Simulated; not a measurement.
Program: an electronic-structure code.

Input file:

```yaml
accuracy: low
crystal:
  lattice:
    - [8.003808, 0.0, 0.0]
    - [-1.106709, 7.955701, 0.0]
    - [-1.189963, -1.206771, 7.886552]
  atoms:
    - { symbol: Cs, position: [0.169249, 0.658142, 0.15491] }
    - { symbol: Cs, position: [0.830751, 0.341858, 0.84509] }
    - { symbol: In, position: [0.5, 0.0, 0.5] }
    - { symbol: I, position: [0.70595, 0.838542, 0.133275] }
    - { symbol: I, position: [0.29405, 0.161458, 0.866725] }
    - { symbol: I, position: [0.335596, 0.617917, 0.682117] }
    - { symbol: I, position: [0.664404, 0.382083, 0.317883] }
    - { symbol: I, position: [0.131562, 0.194808, 0.334428] }
    - { symbol: I, position: [0.868438, 0.805192, 0.665572] }
    - { symbol: O, position: [0.549233, 0.838903, 0.280145] }
    - { symbol: O, position: [0.450767, 0.161097, 0.719855] }
    - { symbol: O, position: [0.902385, 0.903569, 0.289919] }
    - { symbol: O, position: [0.097615, 0.096431, 0.710081] }
    - { symbol: O, position: [0.694662, 0.609506, 0.096403] }
    - { symbol: O, position: [0.305338, 0.390494, 0.903597] }
    - { symbol: O, position: [0.335967, 0.76911, 0.527018] }
    - { symbol: O, position: [0.664033, 0.23089, 0.472982] }
    - { symbol: O, position: [0.381171, 0.773314, 0.877066] }
    - { symbol: O, position: [0.618829, 0.226686, 0.122934] }
    - { symbol: O, position: [0.10238, 0.567304, 0.657628] }
    - { symbol: O, position: [0.89762, 0.432696, 0.342372] }
    - { symbol: O, position: [0.281011, 0.038055, 0.32094] }
    - { symbol: O, position: [0.718989, 0.961945, 0.67906] }
    - { symbol: O, position: [0.07834, 0.195065, 0.108486] }
    - { symbol: O, position: [0.92166, 0.804935, 0.891514] }
    - { symbol: O, position: [0.295883, 0.387353, 0.395861] }
    - { symbol: O, position: [0.704117, 0.612647, 0.604139] }
basis:
  ecutwfc: 420.0
kpoints:
  mp_grid: { grid: [1, 1, 1] }
hamiltonian:
  xc: pbe
scf:
  occupations: { method: fermi_dirac, width: 0.05 }
  lower_state_search: "off"
md:
  timestep: 1
  n_steps: 400
  ensemble: npt_langevin
  temperature: 1200.0
  initial_velocities: maxwell_boltzmann
  seed: 946146
  friction: 0.01
  pressure: 5.0
  fix_cell: [angles]
```

Run as:

```bash
$ dft run input.yaml --threads 2 --pin off --max-ram 5120MiB --backend cpu --events-out ev --progress --plain --runs-dir out
```

What happens?

The program refused the input.

```
Error: invalid value for `md.fix_cell`: [angles] moves the lengths of a cell of three orthogonal vectors, or of a hexagonal pair and its axis, to one part in 10,000 — type the conventional cell (crystal.reduce_to_primitive: false), its vectors to more digits where they are rounded, or move the angles too (md.fix_cell: [])
```

Timing: the PBE dynamics run behind this (27 atoms in its input) lasted 0.07 s of wall time on 2 threads of Arm Neoverse V2, with a peak memory of 0.1 GiB. The host was shared, and the program was a development build.
